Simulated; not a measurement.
# Si: a Si vacancy, part 2 of 4

Aim: put a Si vacancy into a supercell of Si (C2/m host), relax it, and see where its spin, its levels and any extra charge sit.

DFT PBE, scalar-relativistic, plane waves, PAW. Earlier steps stand in the parts before.

### 3 Relaxing the defect cell

Atoms within 3.2 Å of the site are nudged at random by about 0.03 Å, and the nearest get small starting moments, so that symmetry and spin can break.

File input.yaml:

```yaml
crystal:
  lattice:
    - [-1.0e-06, -7.691861, 0.0]
    - [6.1674, 1.922965, 6.288814]
    - [-7.661131, 1.922965, 6.288814]
  atoms:
    - { symbol: Si, position: [0.468491, 0.992512, 0.881452] }
    - { symbol: Si, position: [0.718491, 0.492512, 0.381452] }
    - { symbol: Si, position: [0.968491, 0.992512, 0.881452] }
    - { symbol: Si, position: [0.031509, 0.007488, 0.118548] }
    - { symbol: Si, position: [0.284268678, 0.5147929459, 0.6183813803], spin: 0.5 }
    - { symbol: Si, position: [0.531509, 0.007488, 0.118548] }
    - { symbol: Si, position: [0.781509, 0.507488, 0.618548] }
    - { symbol: Si, position: [0.163349, 0.885698, 0.767698] }
    - { symbol: Si, position: [0.663349, 0.885698, 0.767698] }
    - { symbol: Si, position: [0.4146718944, 0.3863378969, 0.2658363868], spin: 0.5 }
    - { symbol: Si, position: [0.9161855003, 0.3904627419, 0.2670736331], spin: 0.5 }
    - { symbol: Si, position: [0.086651, 0.614302, 0.732302] }
    - { symbol: Si, position: [0.586651, 0.614302, 0.732302] }
    - { symbol: Si, position: [0.336651, 0.114302, 0.232302] }
    - { symbol: Si, position: [0.836651, 0.114302, 0.232302] }
    - { symbol: Si, position: [0.014327, 0.241397, 0.815911] }
    - { symbol: Si, position: [0.514327, 0.241397, 0.815911] }
    - { symbol: Si, position: [0.2620888299, 0.7406883507, 0.313422596], spin: 0.5 }
    - { symbol: Si, position: [0.764327, 0.741397, 0.315911] }
    - { symbol: Si, position: [0.235673, 0.258603, 0.684089] }
    - { symbol: Si, position: [0.735673, 0.258603, 0.684089] }
    - { symbol: Si, position: [0.485673, 0.758603, 0.184089] }
    - { symbol: Si, position: [0.985673, 0.758603, 0.184089] }
    - { symbol: Si, position: [0.146394, 0.019898, 0.565679] }
    - { symbol: Si, position: [0.646394, 0.019898, 0.565679] }
    - { symbol: Si, position: [0.396394, 0.519898, 0.065679] }
    - { symbol: Si, position: [0.896394, 0.519898, 0.065679] }
    - { symbol: Si, position: [0.103606, 0.480102, 0.934321] }
    - { symbol: Si, position: [0.603606, 0.480102, 0.934321] }
    - { symbol: Si, position: [0.353606, 0.980102, 0.434321] }
    - { symbol: Si, position: [0.853606, 0.980102, 0.434321] }
magnetization:
  spin_polarized: true
basis:
  ecutwfc: 420
  fft_grid_basis: typed
kpoints:
  mp_grid: { grid: [2, 2, 1] }
hamiltonian:
  xc: pbe
  pseudopotentials: { kind: paw }
scf:
  occupations: { method: gaussian, width: 0.05 }
output:
  forces: true
  stress: false
  eigenvalues: false
  bader: false
  write_density: false
  volumetric_format: npy
  populations: true
relax:
  adjacent_minimum: "off"
  max_steps: 30
  f_tol: 0.05
```

The run is started by

```
dft run input.yaml --threads 4 --pin off --max-ram 10240MiB --backend cpu --events-out ev --progress --plain --runs-dir out
```

The program printed:

```text
settings of this run that can trade accuracy for cost: output.eigenvalues: false. Do not mix this run's numbers with those of runs without the same settings; the input reference describes each key
Warning: RAYON_NUM_THREADS=4 ignored (pool sized by the plan → 4); use --threads N
Engine: dft, aarch64-unknown-linux-gnu
Pseudopotentials: kind: paw
Pseudopotential: Si, paw, valence charge 4, recommended cutoff 420 eV (normal), Si.paw
Functional definition: PBE
  parameter kappa = 0.804
  parameter beta = 0.06672455060314922
  exchange = pbe_x(kappa = kappa, mu = beta*pi^2/3)
  correlation = pbe_c(beta = beta)
Crystal: 31 atoms, lattice volume = 668.923 Å³
Basis set: ecut = 420 eV, 13067 PW (Γ), exchange–correlation on 108×128×144 points (8 copies of the dense FFT grid, shifted against one another)
Bands: 94, of which v1, the nominal top of the filled ones, is band 62 counted from 1 (61 counted from 0)
Symmetry: 1 space group operations
Space group: P1 (ITA 1), of the structure as read, at distance tolerance 8.7e-5 Å
Magnetic group: BNS 1.1 (UNI 1), of the structure as read, at distance tolerance 8.7e-5 Å
k-points: 4
Non-local potential: Si, projectors of the file, l = 0: 2, l = 1: 2, l = 2: 2
PAW form: soft (Blöchl's): semilocal exchange-correlation on the pseudo side does not see the compensation charge
PAW one-centre angular grid: Si, 110 points (default); XC on 64 Gauss nodes
Initial density: superposition of atomic densities (chi_scale 0.1, normalization cell)
Starting moments: Σ|m| = 2 μB on 4 of 31 sites
Initial wavefunctions: pseudopotential atomic-orbital guess
Functional: x = pbe(κ = 0.804, μ = 0.2195149727645171), c = pbe(β = 0.06672455060314922)
SCF iter   1: F=—  HF=-19707.222608 eV  |F-HF|=—  |Δ(HF+E_count)|=         —  Δρ=2.21e-2 (↑2.18e-2 ↓2.21e-2)  dr2=1.46e1  dr2_m=4.92e-2  M=0.587 μB ∫|m|=0.823 μB  β_m=0.30  ethr=3.10e-3  ⟨swp⟩=6.5  Hψ=3716  notcnv=0  defer=59
preconditioner: auto → Resta (q_TF=auto, 2.060 Å⁻¹)  ε∞=5.2  [insulator: Δε(μ)=0.075 eV  Ē_g=7.835 eV  σ=0.050 eV  W_gap=0.53  n_scr=104 (ndim 8)  ℏωp=16.0 eV  f_vac=0.000  D(μ)=7.81/eV (n_scr^D=32)  ε∞_Penn≈5.2]
spin=Collinear: Resta preconditioning applied to the charge; magnetization (m = ρ↑ − ρ↓) channel mixes plain (no charge-response kernel on spin).
SCF iter   2: F=—  HF=-19705.637810 eV  |F-HF|=—  |Δ(HF+E_count)|=    1.58e0  Δρ=1.64e-2 (↑1.61e-2 ↓1.64e-2)  dr2=7.62e0  dr2_m=2.55e-2  M=0.666 μB ∫|m|=0.827 μB  β_m=0.30  ethr=3.10e-3  ⟨swp⟩=1.0  Hψ=872  notcnv=0  defer=82
preconditioner: auto → Kerker (q_TF=auto, 2.060 Å⁻¹)  [metal: Δε(μ)=0.020 eV  Ē_g=7.790 eV  σ=0.050 eV  W_gap=0.23  n_scr=104 (ndim 8)  ℏωp=16.0 eV  f_vac=0.000  D(μ)=7.00/eV (n_scr^D=26)]
spin=Collinear: Kerker preconditioning applied to the charge; magnetization (m = ρ↑ − ρ↓) channel mixes plain (no charge-response kernel on spin).
SCF iter   3: F=—  HF=-19704.014214 eV  |F-HF|=—  |Δ(HF+E_count)|=    1.62e0  Δρ=3.80e-3 (↑2.76e-3 ↓3.80e-3)  dr2=7.66e-1  dr2_m=1.54e-2  M=0.509 μB ∫|m|=0.689 μB  β_m=0.30  ethr=3.10e-3  ⟨swp⟩=3.1  Hψ=1115  notcnv=0  defer=82
SCF iter   4: F=—  HF=-19703.965855 eV  |F-HF|=—  |Δ(HF+E_count)|=   4.84e-2  Δρ=2.39e-3 (↑1.85e-3 ↓2.39e-3)  dr2=2.26e-1  dr2_m=8.83e-3  M=0.502 μB ∫|m|=0.649 μB  β_m=0.30  ethr=6.18e-4  ⟨swp⟩=2.4  Hψ=913  notcnv=0  defer=208
SCF iter   5: F=—  HF=-19703.978064 eV  |F-HF|=—  |Δ(HF+E_count)|=   1.22e-2  Δρ=1.27e-3 (↑1.27e-3 ↓1.18e-3)  dr2=4.13e-2  dr2_m=5.22e-3  M=0.496 μB ∫|m|=0.620 μB  β_m=0.30  ethr=1.83e-4  ⟨swp⟩=2.6  Hψ=908  notcnv=0  defer=208
SCF iter   6: F=—  HF=-19703.991747 eV  |F-HF|=—  |Δ(HF+E_count)|=   1.37e-2  Δρ=8.10e-4 (↑8.10e-4 ↓7.88e-4)  dr2=1.16e-2  dr2_m=2.93e-3  M=0.494 μB ∫|m|=0.600 μB  β_m=0.30  ethr=3.33e-5  ⟨swp⟩=2.6  Hψ=1120  notcnv=0  defer=208
SCF iter   7: F=—  HF=-19704.000439 eV  |F-HF|=—  |Δ(HF+E_count)|=   8.69e-3  Δρ=6.07e-4 (↑6.07e-4 ↓5.70e-4)  dr2=3.55e-3  dr2_m=1.72e-3  M=0.490 μB ∫|m|=0.583 μB  β_m=0.30  ethr=9.39e-6  ⟨swp⟩=2.4  Hψ=966  notcnv=0  defer=208
Mixer restart at iter 7: flushing history
spin-set hold released at iteration 7 (site moments contracting): the magnetisation degrees of freedom join the quasi-Newton model from the next iteration; the mixer history was flushed
SCF iter   8: F=—  HF=-19704.002129 eV  |F-HF|=—  |Δ(HF+E_count)|=   1.69e-3  Δρ=4.65e-4 (↑4.65e-4 ↓4.33e-4)  dr2=2.01e-3  dr2_m=1.01e-3  M=0.485 μB ∫|m|=0.572 μB  β_m=0.65  ethr=2.86e-6  ⟨swp⟩=1.5  Hψ=548  notcnv=0  defer=208
SCF iter   9: F=—  HF=-19704.005069 eV  |F-HF|=—  |Δ(HF+E_count)|=   2.94e-3  Δρ=9.08e-5 (↑8.57e-5 ↓9.08e-5)  dr2=2.54e-4  dr2_m=3.47e-5  M=0.471 μB ∫|m|=0.539 μB  β_m=0.80  ethr=1.62e-6  ⟨swp⟩=2.0  Hψ=1039  notcnv=0  defer=208
SCF iter  10: F=—  HF=-19704.005269 eV  |F-HF|=—  |Δ(HF+E_count)|=   2.00e-4  Δρ=2.87e-5 (↑2.87e-5 ↓2.80e-5)  dr2=7.16e-5  dr2_m=2.33e-6  M=0.467 μB ∫|m|=0.532 μB  β_m=0.90  ethr=2.05e-7  ⟨swp⟩=2.0  Hψ=1060  notcnv=0  defer=208
SCF iter  11: F=—  HF=-19704.005294 eV  |F-HF|=—  |Δ(HF+E_count)|=   2.47e-5  Δρ=1.35e-5 (↑1.01e-5 ↓1.35e-5)  dr2=7.24e-6  dr2_m=6.14e-7  M=0.466 μB ∫|m|=0.528 μB  β_m=0.95  ethr=5.04e-8  ⟨swp⟩=4.0  Hψ=2056  notcnv=0
SCF iter  12: F=—  HF=-19704.005297 eV  |F-HF|=—  |Δ(HF+E_count)|=   3.61e-6  Δρ=8.43e-6 (↑3.98e-6 ↓8.43e-6)  dr2=1.14e-6  dr2_m=2.06e-7  M=0.466 μB ∫|m|=0.528 μB  β_m=0.98  ethr=5.84e-9  ⟨swp⟩=3.2  Hψ=1743  notcnv=0
SCF iter  13: F=—  HF=-19704.005298 eV  |F-HF|=—  |Δ(HF+E_count)|=   1.07e-6  Δρ=5.37e-6 (↑2.44e-6 ↓5.37e-6)  dr2=4.64e-7  dr2_m=8.62e-8  M=0.465 μB ∫|m|=0.527 μB  β_m=0.99  ethr=9.21e-10  ⟨swp⟩=3.0  Hψ=1545  notcnv=0
SCF iter  14: F=-19704.005299 eV  HF=-19704.005299 eV  |F-HF|=3.00e-8  |Δ(HF+E_count)|=   6.27e-7  Δρ=2.98e-6 (↑1.51e-6 ↓2.98e-6)  dr2=1.32e-7  dr2_m=2.88e-8  M=0.465 μB ∫|m|=0.527 μB  ethr=3.74e-10  ⟨swp⟩=3.0  Hψ=1580  notcnv=0
SCF 1 converged in 14 iterations: F = -19704.005299 eV  dr2 = 1.32e-7
relax step   1: F+E_penalty+E_count = -19704.00529894 eV  Δ(F+E_penalty+E_count) = +0.000e0 eV  max|allowed force component| = 8.127e-1 eV/Å  Δτ_max = 0.0000 Å  (14 SCF iters, dr2 threshold 6.25e-5 eV, accepted)
[... 19 lines left out ...]
relax step   2: F+E_penalty+E_count = -19704.29541366 eV  Δ(F+E_penalty+E_count) = -2.901e-1 eV  max|allowed force component| = 5.712e-1 eV/Å  Δτ_max = 0.1902 Å  (8 SCF iters, dr2 threshold 4.13e-5 eV, accepted)
[... 19 lines left out ...]
relax step   3: F+E_penalty+E_count = -19704.48488408 eV  Δ(F+E_penalty+E_count) = -1.895e-1 eV  max|allowed force component| = 4.525e-1 eV/Å  Δτ_max = 0.2000 Å  (11 SCF iters, dr2 threshold 2.04e-5 eV, accepted)
[... 10 lines left out ...]
relax step   4: F+E_penalty+E_count = -19704.59118779 eV  Δ(F+E_penalty+E_count) = -1.063e-1 eV  max|allowed force component| = 1.455e-1 eV/Å  Δτ_max = 0.1990 Å  (6 SCF iters, dr2 threshold 1.00e-4 eV, accepted)
[... 18 lines left out ...]
relax step   5: F+E_penalty+E_count = -19704.56903516 eV  Δ(F+E_penalty+E_count) = +2.215e-2 eV  max|allowed force component| = 1.799e-1 eV/Å  Δτ_max = 0.1180 Å  (12 SCF iters, rejected (line search))
[... 13 lines left out ...]
relax step   6: F+E_penalty+E_count = -19704.60791846 eV  Δ(F+E_penalty+E_count) = -1.673e-2 eV  max|allowed force component| = 3.286e-2 eV/Å  Δτ_max = 0.0559 Å  (9 SCF iters, accepted)
SCF converged after 9 iterations
Magnetization: 0.4550 μB (62.2275 up, 61.7725 down)
Absolute magnetization: 0.4997 μB (∫|ρ↑−ρ↓|, with the PAW one-centre terms)
Spin contamination: 0.0200 ħ² per cell (⟨S²⟩ above its minimum at these occupations)
Per-site moments (μB) at R_I (Å): [(0.0015106518676395275, 0.9781853078468732), (0.0033492064696485266, 0.9667174986378265), (0.0017553554087573389, 0.9780060968403259), (0.0024164568849536585, 0.9756455328649593), (0.004423787918544545, 0.9913996347622384), (0.010680024152345993, 0.9788525032161235), (0.0030731034473208234, 0.9664058576402187), (0.0007281675801107159, 0.9780060968403259), (0.0019381104808916783, 0.9819168382458299), (0.0746597831450934, 0.9762448029893878), (0.01791824460352535, 0.985107443868298), (0.003727923997752199, 0.9781234577447967), (0.007402462505577747, 0.9819168382458299), (0.008210571497263265, 0.9756455328649593), (0.0008062576643228318, 0.985107443868298), (0.0019919573269085557, 0.9615103027854451), (0.0018100102153864824, 0.9652983986365071), (0.004632882252084547, 0.9887400388674428), (0.0003242929133619214, 0.9615310054513919), (0.000921502218887369, 0.9721436388218027), (0.002397493347051313, 0.9615103027854451), (0.007063763239392846, 0.9615310054513919), (0.0030028382611903682, 0.9653967708059749), (0.0014146177528460346, 0.9628620096579266), (0.0017823477273328893, 0.9629091970811057), (0.009392913152400014, 0.9620267053105436), (0.0016935228878368926, 0.9653967708059749), (0.0014787337484097637, 0.9621349198247447), (0.004551384139596848, 0.9658313922907146), (0.005111348992726187, 0.9628620096579266), (0.0006264796959942518, 0.9636722778170483)]
Free energy (F): -19704.607918 eV
Harris-Foulkes:  -19704.607918 eV  (|F-HF|=1.09e-10)
Internal energy: -19704.598587 eV  (E = F + TS)
E sigma→0 (E₀):  -19704.603253 eV
Entropy (-TS):   -0.009331 eV (-0.301 meV/atom)
Fermi energy:    5.304163 eV
--- Per-component energies (eV) ---
  E_band       = 67.368162
  E_kinetic    = 1229.594852
  E_local      = -1117.174179  (includes V_loc(G=0)·N_el)
  E_nonlocal   = 798.016066
  E_hartree    = 332.998599
  E_xc         = -1700.248940
  E_vxc        = -1434.960439  (∫ρ·V_xc dr)
  E_paw        = -15893.205129  (= ΣΔE_a)
  E_vpaw       = -74.105462  (= ΣTr[D̂ρ^β])
  E_aug_tail   = 0.000193  (compensation charges beyond the density's cutoff)
  E_ewald      = -3354.580049
  E_smearing   = -0.009331  (= −TS)
  E_closure    = 0.000000  (closes the sum)
  Σ components = -19704.607918   (vs F -19704.607918, Δ=0.00e0)
--- Forces (eV/Å), atoms counted from 1 ---
  atom   1  Si    -0.00184335     0.00218480     0.00274762
  atom   2  Si    -0.00988884     0.00459276     0.03285703
  atom   3  Si    -0.00056348     0.00021813     0.00329383
  atom   4  Si     0.00113870    -0.00390272    -0.02199122
  atom   5  Si     0.00477897    -0.00428290     0.00735180
  atom   6  Si     0.00827389    -0.00450228    -0.00023730
  atom   7  Si     0.00914002     0.00344005    -0.00251885
  atom   8  Si    -0.00736623     0.00403110    -0.00836171
  atom   9  Si    -0.01394500    -0.00281539    -0.01220920
  atom  10  Si    -0.00392129     0.00137287    -0.00588657
  atom  11  Si     0.00070917    -0.00967755    -0.00589403
  atom  12  Si    -0.01262665     0.00844911    -0.01108121
  atom  13  Si    -0.01449705    -0.00686154    -0.00494830
  atom  14  Si     0.02076937     0.00462989     0.00958396
  atom  15  Si     0.01368794     0.00983102     0.01278674
  atom  16  Si     0.00585189    -0.00000349     0.00098192
  atom  17  Si     0.00806347    -0.00160989     0.00008724
  atom  18  Si    -0.02294720     0.00259773     0.00684919
  atom  19  Si    -0.03199535    -0.00747924     0.00109141
  atom  20  Si     0.00780880     0.00033870     0.00247381
  atom  21  Si     0.01924857    -0.00466528    -0.00312324
  atom  22  Si    -0.00151019    -0.00039194    -0.00580632
  atom  23  Si     0.00510999    -0.00112005    -0.00510032
  atom  24  Si     0.00149781     0.00494082     0.00933239
  atom  25  Si     0.00298781    -0.00192962     0.00718895
  atom  26  Si     0.02398830     0.01248587    -0.01198522
  atom  27  Si     0.00655863    -0.00493946    -0.00640389
  atom  28  Si     0.00827330    -0.00285803    -0.00230891
  atom  29  Si    -0.01292204    -0.00233204     0.00027798
  atom  30  Si    -0.00425019    -0.00021464     0.00973036
  atom  31  Si    -0.00960718     0.00047268     0.00121848
  max |Σ_I F_I| component: 3.57e-6 eV/Å
--- Relaxed structure (6 steps of the walk, 5 accepted, 0 SCFs on fresh bases) ---
  F+E_penalty+E_count = -19704.60791846 eV   max|allowed force component| = 3.286e-2 eV/Å
  atoms:
    - { symbol: Si, position: [0.46463772755077837, 0.9996243727307258, 0.8816382263275815] }
    - { symbol: Si, position: [0.7159303401220789, 0.4790374308857551, 0.37711682553065684] }
    - { symbol: Si, position: [0.9752308700520493, 1.0018079723832372, 0.8852253493981295] }
    - { symbol: Si, position: [0.034544148571698824, -0.008443398933375049, 0.12439009353113853] }
    - { symbol: Si, position: [0.28556576876177, 0.550580667242341, 0.585193013763395] }
    - { symbol: Si, position: [0.5235069599643666, -0.009159582151763032, 0.12144368995484298] }
    - { symbol: Si, position: [0.7835559020389657, 0.5127154071847476, 0.6164518428717257] }
    - { symbol: Si, position: [0.16194464185235646, 0.8954686328922804, 0.7644192267239365] }
    - { symbol: Si, position: [0.6688510665023606, 0.8979067255201562, 0.7702802877774536] }
    - { symbol: Si, position: [0.39971045718989523, 0.3755830339935682, 0.2674777517538208] }
    - { symbol: Si, position: [0.9268200094021294, 0.3743268205124116, 0.2630558358025688] }
    - { symbol: Si, position: [0.0915006786734657, 0.6261788244171975, 0.7238597764259377] }
    - { symbol: Si, position: [0.5850187338918507, 0.6279998591391593, 0.7251106746745773] }
    - { symbol: Si, position: [0.3364097632859294, 0.10636851240956739, 0.23491422571572085] }
    - { symbol: Si, position: [0.8319753946639978, 0.10299883284285774, 0.2292423715667569] }
    - { symbol: Si, position: [0.02509443810380066, 0.2512049763061854, 0.8073061843636666] }
    - { symbol: Si, position: [0.5061178560137075, 0.25162869197553117, 0.8082577658700667] }
    - { symbol: Si, position: [0.2644604369611717, 0.706733235774799, 0.3610557254120602] }
    - { symbol: Si, position: [0.7616685505267833, 0.73162748973087, 0.3200744644848521] }
    - { symbol: Si, position: [0.2374332199530847, 0.28342622040432247, 0.6598491801665219] }
    - { symbol: Si, position: [0.7395237519216139, 0.2659762374037245, 0.6874655040143076] }
    - { symbol: Si, position: [0.4720609441034478, 0.7424550926534201, 0.2053414531353987] }
    - { symbol: Si, position: [0.9978223484835655, 0.741490682641332, 0.20226826468528494] }
    - { symbol: Si, position: [0.14825710937692113, 0.029084494390567373, 0.5634777301176835] }
    - { symbol: Si, position: [0.6486337677599545, 0.025088938863005894, 0.5670151611381515] }
    - { symbol: Si, position: [0.39182617222313226, 0.5134850204005195, 0.06820881895024003] }
    - { symbol: Si, position: [0.8938988956240376, 0.5122456729001464, 0.0639474967069972] }
    - { symbol: Si, position: [0.10685654562296598, 0.49046442462341366, 0.928477188194483] }
    - { symbol: Si, position: [0.6008884683444399, 0.49173223356083495, 0.9301185495166465] }
    - { symbol: Si, position: [0.3537625749515466, 0.97277738246491, 0.4367691186375117] }
    - { symbol: Si, position: [0.8526823601061354, 0.9770740302375515, 0.4339551989878878] }
--- Löwdin populations: 31 sites ---
  site symbol       q [e]    m [muB]
     0     Si      3.9587     0.0027
     1     Si      3.9460     0.0003
     2     Si      3.9615     0.0033
     3     Si      3.9598     0.0064
     4     Si      3.9414     0.0090
     5     Si      3.9518     0.0206
     6     Si      3.9571     0.0057
     7     Si      3.9498     0.0006
     8     Si      3.9464     0.0032
     9     Si      4.0044     0.2227
    10     Si      4.0538     0.0500
    11     Si      3.9483     0.0090
    12     Si      3.9530     0.0163
    13     Si      3.9468     0.0081
    14     Si      3.9462    -0.0005
    15     Si      3.9650     0.0045
    16     Si      3.9598     0.0037
    17     Si      3.9523     0.0032
    18     Si      3.9698     0.0003
    19     Si      3.9620     0.0024
    20     Si      3.9614     0.0056
    21     Si      3.9576     0.0148
    22     Si      3.9533     0.0059
    23     Si      3.9450     0.0025
    24     Si      3.9562     0.0035
    25     Si      3.9420     0.0177
    26     Si      3.9581     0.0031
    27     Si      3.9442     0.0029
    28     Si      3.9544     0.0053
    29     Si      3.9583     0.0102
    30     Si      3.9588     0.0010
  spilling = 0.010294 (of n_electrons = 124.000000)
settings of this run that can trade accuracy for cost: output.eigenvalues: false. Do not mix this run's numbers with those of runs without the same settings; the input reference describes each key
```

Run time: 72 s. Hardware: 4 threads of Arm Neoverse V1, shared host; peak memory 1.9 GiB.

| step | energy from step 1 (eV) | largest force component (eV/Å) |
| --- | --- | --- |
| 1 | 0.000 | 0.813 |
| 2 | -0.290 | 0.571 |
| 3 | -0.480 | 0.452 |
| 4 | -0.586 | 0.146 |
| 5 | -0.564 | 0.180 |
| 6 | -0.603 | 0.033 |

[end of part 2 of 4]
